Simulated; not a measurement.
**Na on Al (Aluminum) (100)**

The task, for Al (Aluminum): prepare the clean (100) slab, then compare the adsorption sites of Na.

Computed with an electronic-structure code (DFT PBE+D3(BJ), scalar-relativistic, plane waves, PAW, unless a step's input says otherwise).

1 further run of the same task is left out (set aside as unsound or not needed).

### 1 Starting point

It takes space group Fm-3m (No. 225, cubic). The conventional cell has a = 3.983 Å, b = 3.983 Å, c = 3.983 Å, α = 90.00°, β = 90.00°, γ = 90.00°. Around Al (site symmetry m-3m) lie 12 Al at 2.82 Å.

As a file:

```
Al
1.0
     0.00000    1.99137    1.99137
     1.99137    0.00000    1.99137
     1.99137    1.99137    0.00000
Al
1
Direct
  0.00000 0.00000 0.00000
```

It is the result of an earlier relaxation at this level (volume 15.79 Å³/atom; gap on the mesh: none (metal)).

### 2 Cutting the slab

Planes are indexed in the bulk's conventional cell (Fm-3m (No. 225)), a = 3.983 Å, b = 3.983 Å, c = 3.983 Å, α = 90.00°, β = 90.00°, γ = 90.00°.

A (100) slab, 6.0 Å thick as cut, with 17 Å of vacuum; its outer planes are Al (top) and Al (bottom).

The slab as cut. Layers, bottom to top:

```csv
plane,atoms per cell,height over the lowest (Å)
1,Al2,0.00
2,Al2,1.99
3,Al2,3.98
4,Al2,5.97
```

### 3 The clean surface, relaxed

File input.yaml:

```yaml
crystal:
  lattice:
    - [3.9827327097, 0.0, 0.0]
    - [0.0, 3.9827327097, 0.0]
    - [0.0, 0.0, 22.9740990645]
  atoms:
    - { symbol: Al, position: [0.0, 0.5, 0.3699818642] }
    - { symbol: Al, position: [0.5, 0.0, 0.3699818642] }
    - { symbol: Al, position: [0.5, 0.5, 0.4566606214] }
    - { symbol: Al, position: [0.0, 0.0, 0.4566606214] }
    - { symbol: Al, position: [0.0, 0.5, 0.5433393786] }
    - { symbol: Al, position: [0.5, 0.0, 0.5433393786] }
    - { symbol: Al, position: [0.5, 0.5, 0.6300181358] }
    - { symbol: Al, position: [0.0, 0.0, 0.6300181358] }
basis:
  ecutwfc: 420
kpoints:
  mp_grid: { grid: [7, 7, 1] }
hamiltonian:
  xc: pbe
  dispersion: d3bj
scf:
  occupations: { method: gaussian, width: 0.1 }
output:
  forces: true
  eigenvalues: true
  write_density: true
  write_potential: true
  elf: true
  volumetric_format: npy
relax:
  adjacent_minimum: "off"
  f_tol: 0.03
  max_steps: 70
  constraints: [{ sites: [0, 1, 2, 3] }]
efield:
  axis: 3
  dipole_correction: true
```

Run with:

```sh
$ dft run input.yaml --threads 1 --pin off --max-ram 2560MiB --backend cpu --events-out ev --progress --plain --runs-dir out
```

What it wrote:

```text
Warning: RAYON_NUM_THREADS=1 ignored (pool sized by the plan → 1); use --threads N
Engine: dft, x86_64-unknown-linux-gnu
Pseudopotentials: kind: paw
Pseudopotential: Al, paw, valence charge 3, recommended cutoff 420 eV (normal), Al.paw
Functional definition: PBE
  parameter kappa = 0.804
  parameter beta = 0.06672455060314922
  exchange = pbe_x(kappa = kappa, mu = beta*pi^2/3)
  correlation = pbe_c(beta = beta)
Crystal: 8 atoms, lattice volume = 364.419 Å³
Basis set: ecut = 420 eV, 7141 PW (Γ), exchange–correlation on 54×54×320 points (8 copies of the dense FFT grid, shifted against one another)
Bands: 20, of which v1, the nominal top of the filled ones, is band 12 counted from 1 (11 counted from 0)
Symmetry: 16 space group operations
k-points: 10 of 49
Non-local potential: Al, projectors of the file, l = 0: 2, l = 1: 2, l = 2: 1
PAW form: soft (Blöchl's): semilocal exchange-correlation on the pseudo side does not see the compensation charge
PAW one-centre angular grid: Al, 110 points (default); XC on 64 Gauss nodes
Initial density: superposition of atomic densities (neutral atoms: chi_scale 0, normalization atom), corrected by the library's trained network
Initial wavefunctions: pseudopotential atomic-orbital guess
Functional: x = pbe(κ = 0.804, μ = 0.2195149727645171), c = pbe(β = 0.06672455060314922)
SCF iter   1: F=—  HF=-4300.062897 eV  |F-HF|=—  |Δ(HF+E_count)|=         —  Δρ=1.31e-3  dr2=2.58e-2  ethr=1.77e-3  p=0.000 e·Å  D=2.83e-14 V/Å  ΔV_dip=-0.00 eV  dr2_dipole=1.35e-6  V_vac-E_F(+/−)=4.13/4.13 eV  ⟨swp⟩=8.9  Hψ=1445  notcnv=0
efield: sawtooth ramp at fractional position 0.9500 (placed from the atoms, in the widest stretch of the axis that holds none; the zero of the levels goes with the place), width 0.1000; the density the first Hamiltonian is built on has a dipole p = 0.000 e·Å; the dipole correction subtracts the counter field D = 2.83e-14 V/Å, which shifts the + side's vacuum level by -0.00 eV against the − side's; the planar-averaged density in the ramp window peaks in size at 1.9e-5 e/Å³
preconditioner: auto → LDOS  [insulator: Δε(μ)=0.143 eV  Ē_g=6.282 eV  σ=0.100 eV  W_gap=0.57  n_scr=32 (ndim 8)  ℏωp=9.5 eV  f_vac=0.524  D(μ)=4.47/eV (n_scr^D=10)  ε∞_Penn≈3.3  β→1.0]
SCF iter   2: F=—  HF=-4300.060686 eV  |F-HF|=—  |Δ(HF+E_count)|=   2.21e-3  Δρ=6.31e-4  dr2=8.34e-3  ethr=1.08e-4  p=0.000 e·Å  D=5.61e-5 V/Å  ΔV_dip=-0.00 eV  dr2_dipole=3.00e-6  V_vac-E_F(+/−)=4.19/4.19 eV  ⟨swp⟩=2.6  Hψ=391  notcnv=0  defer=3
SCF iter   3: F=—  HF=-4300.060328 eV  |F-HF|=—  |Δ(HF+E_count)|=   3.58e-4  Δρ=1.12e-4  dr2=1.37e-4  ethr=3.48e-5  p=0.000 e·Å  D=3.05e-6 V/Å  ΔV_dip=-0.00 eV  dr2_dipole=2.54e-7  V_vac-E_F(+/−)=4.22/4.22 eV  ⟨swp⟩=2.3  Hψ=236  notcnv=0  defer=3
iter 4 did not close the SCF: its close was put off for the readings that it lacked (scf_convergence_deferred on its scf_iter line)
SCF iter   4: F=-4300.060421 eV  HF=-4300.060419 eV  |F-HF|=2.09e-6  |Δ(HF+E_count)|=   9.16e-5  Δρ=2.75e-5  dr2=5.61e-6  ethr=5.72e-7  p=-0.000 e·Å  D=-2.15e-6 V/Å  ΔV_dip=0.00 eV  dr2_dipole=4.70e-9  V_vac-E_F(+/−)=4.22/4.22 eV  ⟨swp⟩=2.1  Hψ=305  notcnv=0  defer=3
iter 5 did not close the SCF: its close was put off for the readings that it lacked (scf_convergence_deferred on its scf_iter line)
SCF iter   5: F=-4300.060424 eV  HF=-4300.060424 eV  |F-HF|=7.84e-8  |Δ(HF+E_count)|=   4.24e-6  Δρ=7.52e-6  dr2=7.96e-7  ethr=2.34e-8  p=0.000 e·Å  D=5.45e-7 V/Å  ΔV_dip=-0.00 eV  dr2_dipole=4.70e-10  V_vac-E_F(+/−)=4.22/4.22 eV  ⟨swp⟩=2.2  Hψ=317  notcnv=0  defer=3
SCF iter   6: F=-4300.060424 eV  HF=-4300.060424 eV  |F-HF|=6.92e-9  |Δ(HF+E_count)|=   4.37e-7  Δρ=1.42e-6  dr2=4.84e-8  ethr=3.32e-9  p=-0.000 e·Å  D=-2.83e-7 V/Å  ΔV_dip=0.00 eV  dr2_dipole=1.34e-12  V_vac-E_F(+/−)=4.22/4.22 eV  ⟨swp⟩=16.4  Hψ=1827  notcnv=0
SCF 1 converged in 6 iterations: F = -4300.060424 eV  dr2 = 4.84e-8
relax step   1: F+E_penalty+E_count = -4300.06042405 eV  Δ(F+E_penalty+E_count) = +0.000e0 eV  max|allowed force component| = 1.604e-1 eV/Å  Δτ_max = 0.0000 Å  (6 SCF iters, dr2 threshold 2.25e-5 eV, accepted)
Initial density: handed on by an earlier stage of this run
Initial wavefunctions: those handed on with the density
iter 1 solved again at ethr=6.84e-4 eV; its pass at ethr=3.10e-3 eV (dr2=1.64e-1 eV) is discarded
SCF iter   1: F=—  HF=-4300.105241 eV  |F-HF|=—  |Δ(HF+E_count)|=         —  Δρ=2.10e-3  dr2=1.61e-1  ethr=6.84e-4  p=-0.000 e·Å  D=-2.95e-7 V/Å  ΔV_dip=0.00 eV  dr2_dipole=1.11e-2  V_vac-E_F(+/−)=4.22/4.22 eV  ⟨swp⟩=1.1  Hψ=983  notcnv=0  defer=15
efield: sawtooth ramp at fractional position 0.9500 (handed on by an earlier solve), width 0.1000; the density the first Hamiltonian is built on has a dipole p = -0.000 e·Å; the dipole correction subtracts the counter field D = -2.95e-7 V/Å, which shifts the + side's vacuum level by +0.00 eV against the − side's; the planar-averaged density in the ramp window peaks in size at 1.6e-7 e/Å³
preconditioner: auto → LDOS  [metal: Δε(μ)=0.076 eV  Ē_g=6.174 eV  σ=0.100 eV  W_gap=0.39  n_scr=32 (ndim 8)  ℏωp=9.5 eV  f_vac=0.515  D(μ)=5.07/eV (n_scr^D=14)  β→1.0]
SCF iter   2: F=—  HF=-4300.087425 eV  |F-HF|=—  |Δ(HF+E_count)|=   1.78e-2  Δρ=8.10e-4  dr2=1.11e-2  ethr=6.70e-4  p=0.002 e·Å  D=9.56e-4 V/Å  ΔV_dip=-0.02 eV  dr2_dipole=2.68e-3  V_vac-E_F(+/−)=4.22/4.24 eV  ⟨swp⟩=2.5  Hψ=264  notcnv=0  defer=15
SCF iter   3: F=—  HF=-4300.086666 eV  |F-HF|=—  |Δ(HF+E_count)|=   7.59e-4  Δρ=2.54e-4  dr2=1.79e-3  ethr=4.64e-5  p=0.002 e·Å  D=1.20e-3 V/Å  ΔV_dip=-0.03 eV  dr2_dipole=2.09e-4  V_vac-E_F(+/−)=4.20/4.23 eV  ⟨swp⟩=2.0  Hψ=264  notcnv=0  defer=15
SCF iter   4: F=—  HF=-4300.086574 eV  |F-HF|=—  |Δ(HF+E_count)|=   9.20e-5  Δρ=4.06e-5  dr2=5.35e-5  ethr=7.45e-6  p=0.002 e·Å  D=8.66e-4 V/Å  ΔV_dip=-0.02 eV  dr2_dipole=1.43e-5  V_vac-E_F(+/−)=4.21/4.23 eV  ⟨swp⟩=2.4  Hψ=248  notcnv=0  defer=15
SCF iter   5: F=—  HF=-4300.086625 eV  |F-HF|=—  |Δ(HF+E_count)|=   5.14e-5  Δρ=1.37e-5  dr2=4.46e-6  ethr=2.23e-7  p=0.002 e·Å  D=8.81e-4 V/Å  ΔV_dip=-0.02 eV  dr2_dipole=1.31e-6  V_vac-E_F(+/−)=4.21/4.23 eV  ⟨swp⟩=2.0  Hψ=312  notcnv=0  defer=15
iter 6 did not close the SCF: its close was put off until two iterations running show no level that it waits for move by more than its bar (scf_convergence_deferred on its scf_iter line)
SCF iter   6: F=-4300.086625 eV  HF=-4300.086626 eV  |F-HF|=6.62e-7  |Δ(HF+E_count)|=   4.80e-7  Δρ=4.21e-6  dr2=7.09e-7  ethr=6.70e-9  p=0.002 e·Å  D=8.70e-4 V/Å  ΔV_dip=-0.02 eV  dr2_dipole=2.24e-7  V_vac-E_F(+/−)=4.21/4.23 eV  ⟨swp⟩=19.1  Hψ=1916  notcnv=0
iter 7 did not close the SCF: its close was put off until two iterations running show no level that it waits for move by more than its bar (scf_convergence_deferred on its scf_iter line)
SCF iter   7: F=-4300.086626 eV  HF=-4300.086626 eV  |F-HF|=1.50e-8  |Δ(HF+E_count)|=   1.19e-7  Δρ=1.32e-6  dr2=3.15e-8  ethr=2.96e-9  p=0.002 e·Å  D=8.66e-4 V/Å  ΔV_dip=-0.02 eV  dr2_dipole=7.98e-9  V_vac-E_F(+/−)=4.21/4.23 eV  ⟨swp⟩=10.1  Hψ=1395  notcnv=0
SCF iter   8: F=-4300.086626 eV  HF=-4300.086626 eV  |F-HF|=5.77e-9  |Δ(HF+E_count)|=   4.24e-8  Δρ=3.57e-7  dr2=4.98e-10  ethr=1.31e-10  p=0.002 e·Å  D=8.66e-4 V/Å  ΔV_dip=-0.02 eV  dr2_dipole=2.12e-11  V_vac-E_F(+/−)=4.21/4.23 eV  ⟨swp⟩=8.6  Hψ=1233  notcnv=0
SCF 2 converged in 8 iterations: F = -4300.086626 eV  dr2 = 4.98e-10
relax step   2: F+E_penalty+E_count = -4300.08662574 eV  Δ(F+E_penalty+E_count) = -2.620e-2 eV  max|allowed force component| = 1.386e-2 eV/Å  Δτ_max = 0.1286 Å  (8 SCF iters, dr2 threshold 1.61e-6 eV, accepted)
iter 1 solved again at ethr=2.35e-11 eV; its pass at ethr=3.10e-3 eV (dr2=5.64e-9 eV) is discarded
SCF iter   1: F=—  HF=-4300.086603 eV  |F-HF|=—  |Δ(HF+E_count)|=         —  Δρ=1.05e-6  dr2=6.35e-9  ethr=2.35e-11  p=0.002 e·Å  D=8.66e-4 V/Å  ΔV_dip=-0.02 eV  dr2_dipole=1.04e-10  V_vac-E_F(+/−)=4.21/4.23 eV  ⟨swp⟩=2.8  Hψ=762  notcnv=0
efield: sawtooth ramp at fractional position 0.9500 (handed on by an earlier solve), width 0.1000; the density the first Hamiltonian is built on has a dipole p = 0.002 e·Å; the dipole correction subtracts the counter field D = 8.66e-4 V/Å, which shifts the + side's vacuum level by -0.02 eV against the − side's; the planar-averaged density in the ramp window peaks in size at 1.9e-7 e/Å³
preconditioner: auto → LDOS  [metal: Δε(μ)=0.015 eV  Ē_g=6.195 eV  σ=0.100 eV  W_gap=0.08  n_scr=32 (ndim 8)  ℏωp=9.5 eV  f_vac=0.516  D(μ)=4.93/eV (n_scr^D=10)  β→1.0]
SCF iter   2: F=-4300.086626 eV  HF=-4300.086626 eV  |F-HF|=2.51e-9  |Δ(HF+E_count)|=   2.23e-5  Δρ=1.16e-6  dr2=1.21e-8  ethr=2.35e-11  p=0.002 e·Å  D=8.65e-4 V/Å  ΔV_dip=-0.02 eV  dr2_dipole=2.09e-12  V_vac-E_F(+/−)=4.21/4.23 eV  ⟨swp⟩=11.0  Hψ=1477  notcnv=0
SCF 3 converged in 2 iterations: F = -4300.086626 eV  dr2 = 1.21e-8
relax step   3: F+E_penalty+E_count = -4300.08662574 eV  Δ(F+E_penalty+E_count) = +6.253e-9 eV  max|allowed force component| = 1.390e-2 eV/Å  Δτ_max = 0.0000 Å  (2 SCF iters, accepted)
WARN: The output density's exchange-correlation potential varies sharply where the density is thin. Do not read a vacuum level from v_tot or v_xc, or from such a field of the output density. On a cell that repeats whose density bears no net charge and no dipole along the vacuum's axis use v_es (v_loc + v_h of the components); under efield.dipole_correction with no amplitude use v_es + v_field, which holds any external_charges[].barrier, or the levels of the report's work_function block, which leave it out; under a non-zero efield.amplitude the vacuum is tilted and has no level; on a cell that repeats and bears such a dipole with no correction it is tilted too, and efield.dipole_correction with no amplitude gives each side of its ramp a level where efield: is served; in a cell that repeats whose density bears a net charge (total_charge, or a fill off its count) it is curved and has none; of a slab under crystal.periodic whose density bears no net charge use v_es, which has a level on each side, short of where the two are joined; of another it falls or rises all the way out and has none; of a slab beside external_charges read slab_vacuum_level instead, which it has where they leave it neutral. The grid or the basis barely resolves most such structure, and the values can differ between equally converged runs; as a rule a tighter scf.convergence.dr2_threshold does not remove it. Where the density itself ripples (under the LDA too) a higher basis.ecutwfc lessens it. The files hold the spikes' plane waves up to the density's cutoff. Files: v_tot_of_output_density and the like, and their columns of v_z.tsv (output.write_potential); v_xc_of_output_density and the like, and their columns of v_comp_z.tsv (output.write_potential_components). Measured: with its Gaussian average of σ = 0.25 Å subtracted twice, the exchange-correlation potential is over 0.1 eV at 4 of the grid points where the equally averaged density (valence and model cores) is under 1e-3 e/Å³, and 0.101 eV at the most among them, at an averaged density of 6.3e-9 e/Å³. The input density's (outcome.potential() and, of a run that writes arrays, v_tot and v_xc) is over 0.1 eV, so measured, at 1 points of its own thin density, 0.161 eV at the most. See output.write_potential in the manual, Limitations
SCF converged after 2 iterations
Free energy (F): -4300.086626 eV
Harris-Foulkes:  -4300.086626 eV  (|F-HF|=2.51e-9)
Internal energy: -4300.061988 eV  (E = F + TS)
E sigma→0 (E₀):  -4300.074307 eV
Entropy (-TS):   -0.024638 eV (-3.080 meV/atom)
Fermi energy:    0.249825 eV
Dipole field:    D = 0.000864 V/Å  (p = 0.001740 e·Å, saw-weighted, corrected)
Work function:   Φ+ = 4.2114 eV   Φ− = 4.2312 eV
Levels:          The Fermi level and band energies are counted from a zero that moves with the ramp; work functions are not
--- Per-component energies (eV) ---
  E_band       = -94.791417
  E_kinetic    = 175.027874
  E_local      = -5152.602984  (includes V_loc(G=0)·N_el)
  E_nonlocal   = 84.264462
  E_hartree    = 2526.695066
  E_xc         = -313.373374
  E_vxc        = -225.537460  (∫ρ·V_xc dr)
  E_paw        = -3738.688196  (= ΣΔE_a)
  E_vpaw       = -29.327937  (= ΣTr[D̂ρ^β])
  E_aug_tail   = -0.000017  (compensation charges beyond the density's cutoff)
  E_efield     = 0.000001  (sawtooth field / dipole correction)
  E_vefield    = -0.001031  (∫n·V_field dr)
  E_ewald      = 2120.589803
  E_disp       = -1.974623  (pairwise vdW)
  E_smearing   = -0.024638  (= −TS)
  E_closure    = 0.000000  (closes the sum)
  Σ components = -4300.086626   (vs F -4300.086626, Δ=0.00e0)
--- Forces (eV/Å), atoms counted from 1 ---
  atom   1  Al    -0.00000000     0.00000000    -0.18237369
  atom   2  Al     0.00000000     0.00000000    -0.18237369
  atom   3  Al     0.00000000    -0.00000000     0.17578404
  atom   4  Al     0.00000000    -0.00000000     0.17578404
  atom   5  Al     0.00000000     0.00000000     0.01390314
  atom   6  Al     0.00000000     0.00000000     0.01390314
  atom   7  Al    -0.00000000     0.00000000    -0.00732494
  atom   8  Al    -0.00000000    -0.00000000    -0.00732494
  max |Σ_I F_I| component: 2.29e-5 eV/Å
--- Band table (eV; the first three rows and the last of 10) ---
  k-point 0: bands = ["-10.6254", "-9.2777", "-7.0984", "-4.2879", "-2.2512", "-2.2512", "-1.9545", "-1.0185", "-1.0185", "-0.8510", "-0.7947", "0.5498", "0.6074", "1.0326", "1.0326", "1.4743", "2.6434", "2.6869", "3.5413", "3.6735"]
  k-point 1: bands = ["-10.4358", "-9.0896", "-6.9122", "-4.1026", "-3.9916", "-2.7055", "-2.0779", "-1.7780", "-0.8452", "-0.6275", "-0.5990", "0.7136", "1.2058", "1.3194", "1.6465", "2.0534", "2.5090", "3.0405", "3.7253", "3.8428"]
  k-point 2: bands = ["-9.8683", "-8.5266", "-6.3551", "-5.9652", "-4.6553", "-3.5488", "-2.5276", "-1.5578", "-1.2490", "-0.3250", "-0.1702", "0.3646", "1.2744", "1.7254", "2.0942", "2.1228", "2.4375", "3.3233", "3.3993", "3.8371"]
  k-point 9: bands = ["-7.2509", "-5.9727", "-5.9526", "-5.9315", "-4.6779", "-4.6537", "-4.6350", "-3.7881", "-3.3758", "-2.5362", "-2.5154", "-1.3681", "-0.8763", "0.2380", "0.2526", "0.9751", "1.8494", "2.5536", "2.5777", "3.6801"]
--- Relaxed structure (3 steps of the walk, 3 accepted, 0 SCFs on fresh bases) ---
  F+E_penalty+E_count = -4300.08662574 eV   max|allowed force component| = 1.390e-2 eV/Å
  atoms:
    - { symbol: Al, position: [0.0, 0.49999999999999994, 0.3699818642] }
    - { symbol: Al, position: [0.49999999999999994, 0.0, 0.3699818642] }
    - { symbol: Al, position: [0.49999999999999994, 0.49999999999999994, 0.45666062139999997] }
    - { symbol: Al, position: [0.0, 0.0, 0.45666062139999997] }
    - { symbol: Al, position: [9.671399437359213e-35, 0.49999999999999994, 0.5464138921365701] }
    - { symbol: Al, position: [0.49999999999999994, -2.417849859339803e-35, 0.5464138921365701] }
    - { symbol: Al, position: [0.49999999999999994, 0.49999999999999994, 0.6356169830242838] }
    - { symbol: Al, position: [1.9342798874718425e-34, 0.0, 0.6356169830242838] }
```

It took 6.6 s on 1 thread of AMD EPYC 9R05 (Zen 5), shared host; peak memory 0.48 GiB.

Relaxation path:

```
step  energy from step 1 (eV/cell)  largest force component (eV/Å)
   1                        0.0000                          0.1604
   2                       -0.0262                          0.0139
   3                       -0.0262                          0.0139
```

Step 1 is the start.

The cell repeats along c, and a dipole correction in the vacuum removes the field between the copies.

Atoms 1, 2, 3, 4 (counted from 1; the input counts from 0) are held at their places.

This gives work function 4.21 eV (top face), 4.23 eV (bottom face).

Plane-averaged electrostatic potential energy of an electron across the slab, counted from the Fermi level:

(z (Å), V (eV)): (2.58, 4.23), (2.87, 4.23), (3.45, 4.23), (3.73, 4.23), (4.02, 4.23), (4.31, 4.23), (4.88, 4.23), (5.17, 4.22), (5.46, 4.21), (5.74, 4.18), (6.32, 4.02), (6.61, 3.80), (6.89, 3.34), (7.18, 2.43), (7.75, -2.51), (8.04, -5.30), (8.33, -6.10), (8.90, -5.86), (9.19, -4.19), (9.48, -2.52), (9.76, -3.94), (10.34, -6.40), (10.63, -6.41), (10.91, -5.91), (11.20, -3.92), (11.77, -3.27), (12.06, -5.56), (12.35, -6.33), (12.64, -6.40), (13.21, -4.36), (13.50, -2.19), (13.78, -2.91), (14.07, -5.20), (14.65, -6.17), (14.93, -5.82), (15.22, -4.01), (15.79, 1.78), (16.08, 3.00), (16.37, 3.62), (16.66, 3.92), (17.23, 4.15), (17.52, 4.18), (17.80, 4.20), (18.09, 4.20), (18.67, 4.21), (18.95, 4.21), (19.24, 4.21), (19.53, 4.21), (20.10, 4.21), (20.39, 4.21)

Density in a lattice plane of the grid's cell (edges 3.98 and 22.97 Å, at 0.000 of the third edge), which holds Al.

Values in e/Å³, 12 rows by 6 columns:
```
0.00 0.00 0.00 0.00 0.00 0.00
0.00 0.00 0.00 0.00 0.00 0.00
0.00 0.00 0.00 0.00 0.00 0.00
0.14 0.16 0.10 0.06 0.10 0.16
0.17 0.19 0.21 0.18 0.21 0.19
0.19 0.20 0.20 0.19 0.20 0.20
0.19 0.21 0.20 0.19 0.20 0.21
0.06 0.08 0.15 0.15 0.15 0.08
0.00 0.00 0.00 0.00 0.00 0.00
0.00 0.00 0.00 0.00 0.00 0.00
0.00 0.00 0.00 0.00 0.00 0.00
0.00 0.00 0.00 0.00 0.00 0.00
```
Columns run along the first of these edges and rows up along the second, over one cell in 6 and 12 even steps from the bottom left corner. Atoms in the plane (fractional): Al at (0.50, 0.37), Al at (0.00, 0.46), Al at (0.50, 0.55), Al at (0.00, 0.64).

ELF in the same plane.

Ten even steps from ' ' (0.00) to '@' (0.73):
```
            
            
            
            
..          
@@%%--..--%%
--****::****
==####++####
--++::--::++
**%%%%**%%%%
----++--++--
++**##::##**
::**##..##**
..::##@@##::
            
            
            
            
            
            
```
Columns run along the first of these edges and rows up along the second, over one cell in 6 and 20 even steps from the bottom left corner. Atoms in the plane (fractional): Al at (0.50, 0.37), Al at (0.00, 0.46), Al at (0.50, 0.55), Al at (0.00, 0.64).

Both are smooth fields of the valence electrons: close to the nuclei they are not physical.

Outside the cores ELF peaks at 0.83 beside Al, off the lines to its neighbours, 1.1 Å from Al; 0.66 on the Al–Al line, 1.2 Å from Al.

[end of part 1 of 4]
